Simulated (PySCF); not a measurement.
# SeO2 (selenium dioxide): PBE0/aug-cc-pVDZ (density fitting with def2-universal-jkfit)

Aim: a geometry optimisation of SeO2 (selenium dioxide). Input form: a Python script.

The results are computed with PySCF 2.14.0.

2 further runs of the same task are left out: 2 set aside as unsound or not needed.

**The experiment to reproduce.**

NIST CCCBDB quotes, for the gas: dipole moment 2.62 D.

How close the calculation comes is told below.

**1. Starting point**

SeO2 has 3 atoms, charge 0, and is taken as a singlet. As SMILES, `O=[Se]=O`. Geometry: relaxed at PBE0-D4/def2-TZVP. The run starts from this shape.

Bond lengths: O1–Se2 1.599 Å, Se2–O3 1.599 Å. Angles: O1–Se2–O3 113.8°.

**2. A structure relaxation at PBE0/aug-cc-pVDZ (density fitting with def2-universal-jkfit)**

geometry.xyz reads:

```xyz
3
O2Se
O      0.450000    -1.291360     0.094840
Se    -0.515880    -0.067700    -0.261270
O      0.065880     1.359070     0.166440
```

input.py reads:

```python
from pyscf import gto, dft
from pyscf.geomopt.geometric_solver import kernel as optimise

mol = gto.Mole()
mol.atom = 'geometry.xyz'
mol.max_memory = 1860
mol.verbose = 3
mol.basis = 'aug-cc-pvdz'
mol.build()

mf = dft.RKS(mol, xc='pbe0')
mf = mf.density_fit(auxbasis='def2-universal-jkfit')
mf.conv_tol = 1e-10
mf.grids.level = 4
converged, mol_eq = optimise(mf, maxsteps=60, convergence_set='GAU_TIGHT')
print('converged:', converged)
print(mol_eq.tostring())

mf.reset(mol_eq)
mol = mol_eq
mf.kernel()
if not mf.converged:
    mf = mf.newton().run(mf.mo_coeff, mf.mo_occ)
e_tot = mf.e_tot
print('E(%s) = %.9f' % ('PBE0', e_tot))
```

The run is started by

```sh
$ OMP_NUM_THREADS=1 python input.py
```

Log:

```text
convergence_set           GAU_TIGHT
maxiter                   60
----------------------------------------------------------
Custom engine selected.
Bonds will be generated from interatomic distances less than 1.20 times sum of covalent radii
9 internal coordinates being used (instead of 9 Cartesians)
Internal coordinate system (atoms numbered from 1):
Distance 1-2
Distance 2-3
Angle 1-2-3
Translation-X 1-3
Translation-Y 1-3
Translation-Z 1-3
Rotation-A 1-3
Rotation-B 1-3
Rotation-C 1-3
> ===== Optimization Info: ====
> Job type: Energy minimization
> Maximum number of optimization cycles: 60
> Initial / maximum trust radius (Angstrom): 0.100 / 0.300
> Convergence Criteria:
> Will converge when all 5 criteria are reached:
>  |Delta-E| < 1.00e-06
>  RMS-Grad  < 1.00e-05
>  Max-Grad  < 1.50e-05
>  RMS-Disp  < 4.00e-05
>  Max-Disp  < 6.00e-05
> === End Optimization Info ===

Geometry optimization cycle 1
Cartesian coordinates (Angstrom)
 Atom        New coordinates             dX        dY        dZ
   O   0.450000  -1.291360   0.094840    0.000000  0.000000  0.000000
  Se  -0.515880  -0.067700  -0.261270    0.000000  0.000000  0.000000
   O   0.065880   1.359070   0.166440    0.000000  0.000000  0.000000

WARN: Mole.unit (angstrom) is changed to Bohr

converged SCF energy = -2551.47876313542
--------------- DFRKS_Scanner gradients ---------------
[... 6 lines left out ...]
Step    0 : Gradient = 2.288e-02/2.303e-02 (rms/max) Energy = -2551.4787631354
[... 8 lines left out ...]
converged SCF energy = -2551.47972078278
[... 16 lines left out ...]
converged SCF energy = -2551.47972997867
[... 16 lines left out ...]
converged SCF energy = -2551.47973010114
[... 16 lines left out ...]
converged SCF energy = -2551.47973010806
[... 17 lines left out ...]
converged SCF energy = -2551.47973012832
[... 16 lines left out ...]
converged SCF energy = -2551.47973013259
[... 16 lines left out ...]
converged SCF energy = -2551.47973013685
[... 16 lines left out ...]
converged SCF energy = -2551.47973014064
[... 10 lines left out ...]
Geometry optimization cycle 10
Cartesian coordinates (Angstrom)
 Atom        New coordinates             dX        dY        dZ
   O   0.453947  -1.313926   0.089387   -0.000069  0.000008 -0.000078
  Se  -0.518608  -0.065685  -0.263308   -0.000036  0.000058 -0.000045
   O   0.063942   1.383649   0.170859    0.000096 -0.000021  0.000089
converged SCF energy = -2551.47973014339
--------------- DFRKS_Scanner gradients ---------------
         x                y                z
0 O     0.0000007104    -0.0000043544     0.0000285559
1 Se     0.0000039499    -0.0000140347    -0.0000009778
2 O     0.0000009181    -0.0000016028    -0.0000137276
----------------------------------------------
cycle 10: E = -2551.47973014  dE = -2.7535e-09  norm(grad) = 3.52178e-05
Step    9 : Displace = 3.362e-05/3.906e-05 (rms/max) Trust = 4.296e-05 (+) Grad = 3.857e-06/4.835e-06 (rms/max) E (change) = -2551.4797301434 (-2.753e-09) Quality = 1.629
Hessian Eigenvalues: 2.01009e-02 4.98585e-02 5.00000e-02 ... 3.13230e-01 5.14382e-01 5.15850e-01
Converged! =D

converged: True
O           0.45394697       -1.31392622        0.08938666
Se         -0.51860784       -0.06568484       -0.26330822
O           0.06394208        1.38364898        0.17085877
converged SCF energy = -2551.4797301434
E(PBE0) = -2551.479730143
```

Wall time 89 s (1 thread of Intel Xeon at 2.70GHz, shared host); peak memory 0.83 GiB.

Step by step:

| step | energy from the first frame kept (eV) | largest force (eV/Å) |
| --- | --- | --- |
| 0 | 0.0000 | 1.1842 |
| 1 | -0.0261 | 0.0821 |
| 2 | -0.0263 | 0.0140 |
| 3 | -0.0263 | 0.0014 |
| 4 | -0.0263 | 0.0039 |
| 5 | -0.0263 | 0.0047 |
| 6 | -0.0263 | 0.0037 |
| 7 | -0.0263 | 0.0027 |
| 8 | -0.0263 | 0.0015 |
| 9 | -0.0263 | 0.0015 |

After the run. Bond lengths: O1–Se2 1.621 Å, Se2–O3 1.621 Å. Angles: O1–Se2–O3 114.5°.

**3. Summary of results**

Level: PBE0/aug-cc-pVDZ (density fitting with def2-universal-jkfit).

| quantity | value |
| --- | --- |
| total energy at the end | -2551.47973 Eh |
| dipole moment | 2.77 D |
| HOMO energy | -9.26 eV |
| LUMO energy | -4.32 eV |
| HOMO–LUMO gap | 4.94 eV |

In words: At the final geometry: Bond lengths: O1–Se2 1.621 Å, Se2–O3 1.621 Å. Angles: O1–Se2–O3 114.5°. The optimisation took 9 steps and changed the energy by -0.026 eV. The measured dipole moment is 2.62 D (NIST CCCBDB); the computed value is 0.15 D (6 %) too high.
